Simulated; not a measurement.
# Mo2N: debugging inputs, part 2 of 2

This session on Mo2N sets out to alter the input in ways that users do by mistake, and trace each outcome to its cause.

DFT PBEsol, scalar-relativistic, plane waves, PAW.

The input of step 2, to which the differences refer:

```yaml
crystal:
  lattice:
    - [1.4407811828, 0.8318354038, 5.0020960731]
    - [-1.4407811828, 0.8318354038, 5.0020960731]
    - [0.0, -1.6636708075, 5.0020960731]
  atoms:
    - { symbol: Mo, position: [0.24289148, 0.24289148, 0.24289148] }
    - { symbol: Mo, position: [0.75710852, 0.75710852, 0.75710852] }
    - { symbol: "N", position: [0.0, 0.0, 0.0] }
basis:
  ecutwfc: 420
kpoints:
  mp_grid: { grid: [18, 18, 18] }
hamiltonian:
  xc: pbesol
scf:
  occupations: { method: gaussian, width: 0.1 }
output:
  forces: true
  stress: true
  eigenvalues: true
  populations: true
```

### Step 8. Trial 6: the input is changed

input.yaml, as its differences from that of step 2:

```diff
@@ -10,3 +10,3 @@
 basis:
-  ecutwfc: 420
+  ecutwfc: 90
 kpoints:
@@ -17,2 +17,3 @@
   occupations: { method: gaussian, width: 0.1 }
+  max_iter: 68
 output:
@@ -21,2 +22 @@
   eigenvalues: true
-  populations: true
```

The run is started by

```console
$ dft run input.yaml --threads 1 --pin off --max-ram 2560MiB --backend cpu --events-out ev --progress --plain --runs-dir out
```

Output:

```text
Warning: basis.ecutwfc = 90 eV is below the records' recommended 420 eV, and the density's cutoff is lower with it unless basis.ecutrho_ratio is high enough to keep the records' density cutoff: compare with a run at a higher cutoff
Warning: RAYON_NUM_THREADS=1 ignored (pool sized by the plan → 1); use --threads N
basis.fft_grid_basis auto: the FFT boxes are laid along the combinations [[1, 0, -1], [0, 1, -1], [0, 0, 1]] of the cell's own vectors, 2.882, 2.882 and 5.272 Å long. The dense box has 15×15×18 points. Along the cell's own vectors, as sized, it would have 18×18×18, 1.44 times as many. Of the 12 symmetry operations that the crystal satisfies within crystal.symmetry.tolerance (time reversal apart; of a slab, those that keep its plane) the dense box along the cell's own vectors carries 12, and the one as laid loses 8 of those. basis.fft_grid_basis: typed keeps the cell's own vectors: state it where this run's energies or levels are differenced outside the engine with another run's, or held beside a run that keeps those vectors.
Engine: dft, x86_64-unknown-linux-gnu
Pseudopotentials: kind: paw
Pseudopotential: Mo, paw, valence charge 14, recommended cutoff 420 eV (normal), Mo.paw
Pseudopotential: N, paw, valence charge 5, recommended cutoff 420 eV (normal), N.paw
Functional definition: PBEsol
  exchange = pbesol_x
  correlation = pbesol_c
Crystal: 3 atoms, lattice volume = 35.970 Å³
Basis set: ecut = 90 eV, 61 PW (Γ), FFT grids on a1−a3, a2−a3, a3, exchange–correlation on 30×30×36 points (8 copies of the dense FFT grid, shifted against one another)
Bands: 21, of which v1, the nominal top of the filled ones, is band 17 counted from 1 (16 counted from 0)
Symmetry: 12 space group operations
Space group: R-3m (ITA 166), of the structure as read, at distance tolerance 3.3e-5 Å
k-points: 580 of 5832
Non-local potential: Mo, projectors of the file, l = 0: 3, l = 1: 2, l = 2: 2, l = 3: 1
Non-local potential: N, projectors of the file, l = 0: 2, l = 1: 2, l = 2: 1
PAW form: soft (Blöchl's): semilocal exchange-correlation on the pseudo side does not see the compensation charge
PAW frozen core: Mo, regenerated for the run's functional, and the local potential with it (the file was generated under x = pbe(κ = 0.804, μ = 0.2195149727645171), c = pbe(β = 0.06672455060314922))
PAW frozen core: N, regenerated for the run's functional, and the local potential with it (the file was generated under x = pbe(κ = 0.804, μ = 0.2195149727645171), c = pbe(β = 0.06672455060314922))
PAW one-centre angular grid: Mo, 590 points (default); XC on 64 Gauss nodes
PAW one-centre angular grid: N, 110 points (default); XC on 64 Gauss nodes
Initial density: superposition of atomic densities (neutral atoms: chi_scale 0, normalization atom), corrected by the library's trained network
Initial wavefunctions: pseudopotential atomic-orbital guess
Functional: x = pbesol(κ = 0.804, μ = 0.12345679012345678), c = pbesol(β = 0.046)
SCF iter   1: F=—  HF=-9993.972489 eV  |F-HF|=—  |Δ(HF+E_count)|=         —  Δρ=5.86e-1  dr2=9.63e1  ethr=1.77e-3  ⟨swp⟩=1.0  Hψ=40458  notcnv=0
preconditioner: auto → Kerker (q_TF=auto, 2.689 Å⁻¹)  [metal: Δε(μ)=0.001 eV  Ē_g=10.300 eV  σ=0.100 eV  W_gap=0.01  n_scr=16 (ndim 8)  ℏωp=25.5 eV  f_vac=0.000  D(μ)=1.41/eV (n_scr^D=16)]
SCF iter   2: F=—  HF=-9955.353484 eV  |F-HF|=—  |Δ(HF+E_count)|=    3.86e1  Δρ=3.74e-1  dr2=4.07e1  ethr=1.77e-3  ⟨swp⟩=2.6  Hψ=29268  notcnv=0  defer=168
SCF iter   3: F=—  HF=-9926.858418 eV  |F-HF|=—  |Δ(HF+E_count)|=    2.85e1  Δρ=3.23e-2  dr2=5.16e-1  ethr=1.77e-3  ⟨swp⟩=3.6  Hψ=31459  notcnv=0  defer=167
SCF iter   4: F=—  HF=-9926.742290 eV  |F-HF|=—  |Δ(HF+E_count)|=   1.16e-1  Δρ=5.60e-3  dr2=1.28e-2  ethr=1.56e-3  ⟨swp⟩=1.0  Hψ=66091  notcnv=0
automatic band count: the SCF goes on with 25 bands, as 21 were too few: the levels above may hold too much charge
SCF iter   5: F=—  HF=-9926.739412 eV  |F-HF|=—  |Δ(HF+E_count)|=   2.88e-3  Δρ=1.17e-3  dr2=5.96e-4  ethr=3.89e-5  ⟨swp⟩=1.0  Hψ=19140  notcnv=0
SCF iter   6: F=—  HF=-9926.739314 eV  |F-HF|=—  |Δ(HF+E_count)|=   9.79e-5  Δρ=1.42e-4  dr2=7.63e-6  ethr=1.81e-6  ⟨swp⟩=2.1  Hψ=16165  notcnv=0
SCF iter   7: F=—  HF=-9926.738058 eV  |F-HF|=—  |Δ(HF+E_count)|=   1.26e-3  Δρ=2.25e-5  dr2=2.49e-7  ethr=2.31e-8  ⟨swp⟩=2.0  Hψ=18323  notcnv=0
SCF iter   8: F=-9926.738057 eV  HF=-9926.738057 eV  |F-HF|=1.38e-9  |Δ(HF+E_count)|=   7.70e-8  Δρ=4.30e-6  dr2=4.08e-9  ethr=3.03e-10  ⟨swp⟩=6.6  Hψ=45138  notcnv=0
SCF 1 converged in 8 iterations: F = -9926.738057 eV  dr2 = 4.08e-9
SCF converged after 8 iterations
Free energy (F): -9926.738057 eV
Harris-Foulkes:  -9926.738057 eV  (|F-HF|=1.38e-9)
Internal energy: -9926.729709 eV  (E = F + TS)
E sigma→0 (E₀):  -9926.733883 eV
Entropy (-TS):   -0.008348 eV (-2.783 meV/atom)
Fermi energy:    25.770609 eV
--- Per-component energies (eV) ---
  E_band       = -104.424611
  E_kinetic    = 938.483846
  E_local      = -1025.961387  (includes V_loc(G=0)·N_el)
  E_nonlocal   = 172.862854
  E_hartree    = 256.101117
  E_xc         = -419.816382
  E_vxc        = -529.503385  (∫ρ·V_xc dr)
  E_paw        = -6291.407515  (= ΣΔE_a)
  E_vpaw       = -172.517588  (= ΣTr[D̂ρ^β])
  E_aug_tail   = 0.009559  (compensation charges beyond the density's cutoff)
  E_ewald      = -3557.448498
  E_core_change = 0.446697  (= ΣΔE_core)
  E_smearing   = -0.008348  (= −TS)
  E_closure    = 0.000000  (closes the sum)
  Σ components = -9926.738057   (vs F -9926.738057, Δ=0.00e0)
--- Forces (eV/Å), atoms counted from 1 ---
  atom   1  Mo     0.00000000     0.00000000    10.34446125
  atom   2  Mo     0.00000000    -0.00000000   -10.34446125
  atom   3  N     -0.00000000    -0.00000000     0.00000000
  max |Σ_I F_I| component: 2.10e-29 eV/Å
--- Stress (GPa, compression-positive) ---
       71.134377       0.000000       0.000000
        0.000000      71.134377      -0.000000
        0.000000      -0.000000       8.709950
  P = ⅓ Tr σ = 50.3262 GPa (503.262 kbar)
--- Band table (eV; the first three rows and the last of 580) ---
  k-point 0: bands = ["-54.2229", "-51.6024", "-16.8499", "-16.5397", "-16.5397", "-12.1921", "-12.1921", "-11.2120", "3.6678", "16.0375", "18.1333", "20.7007", "20.7007", "25.1276", "25.4954", "25.4954", "25.9033", "28.5277", "28.5277", "29.0701", "29.0701", "29.7923", "29.7923", "31.5209", "35.4364"]
  k-point 1: bands = ["-54.2548", "-51.8053", "-17.1136", "-16.5589", "-16.5193", "-12.8318", "-12.1730", "-11.7438", "3.6015", "16.1319", "18.0971", "20.7203", "20.7347", "24.4553", "25.2549", "25.5261", "25.8273", "27.6278", "28.3314", "28.9168", "29.2221", "29.7948", "29.9490", "32.0277", "35.6019"]
  k-point 2: bands = ["-54.6442", "-53.2420", "-19.0900", "-18.0868", "-16.5356", "-16.3941", "-13.5007", "-13.2556", "3.5440", "16.3024", "18.0097", "20.1808", "20.6511", "22.8945", "24.2376", "24.2390", "24.6918", "26.5233", "27.2580", "27.4766", "28.9728", "29.0593", "30.3471", "33.0087", "35.6967"]
  k-point 579: bands = ["-55.6097", "-54.4354", "-21.1413", "-18.0768", "-17.7745", "-17.7745", "-15.9467", "-15.9467", "3.4918", "14.8018", "18.9132", "20.8901", "20.8901", "21.7157", "22.7872", "22.7872", "25.2918", "25.2918", "25.7742", "25.9369", "25.9369", "26.5836", "30.5360", "30.5360", "38.1599"]
```

Wall time 6.9 s (1 thread of Intel Xeon Platinum 8488C (Sapphire Rapids), shared host); peak memory 0.4 GiB.

Cause: The run finishes without an error. The fault is a cutoff far under the potentials' need. The plane waves can't represent the pseudo-wavefunctions. It gives an energy at zero smearing 82.59 eV per atom above the sound run's, a pressure of 50.3 GPa against -7.0 and a largest force of 10.34 eV/Å against 0.28. The cure is the recommended cutoff.

### Step 9. Summary of results

The summary covers parts 1 to 2.

| quantity | value |
| --- | --- |
| trial 1 | one k-point for a metal: converged, wrong result |
| trial 2 | too few SCF iterations allowed: not converged |
| trial 3 | a key that the program doesn't know: refused |
| trial 4 | no empty bands beside a smearing: refused |
| trial 5 | starting moments without spin polarisation: refused |
| trial 6 | a cutoff far under the potentials' need: converged, wrong result |

**Reading.** Of the 6 altered inputs in this session: 3 refused, 1 not converged or ended by an error and 2 finished with a wrong result. Those that finish are the dangerous kind: their numbers look like results, and only the log's warnings or a comparison with a sound run give them away. In some runs cutoff or mesh lie under the advised values, so their numbers carry a basis error. Spin polarisation is off in the runs that give these values; a magnetic solution could lie lower.
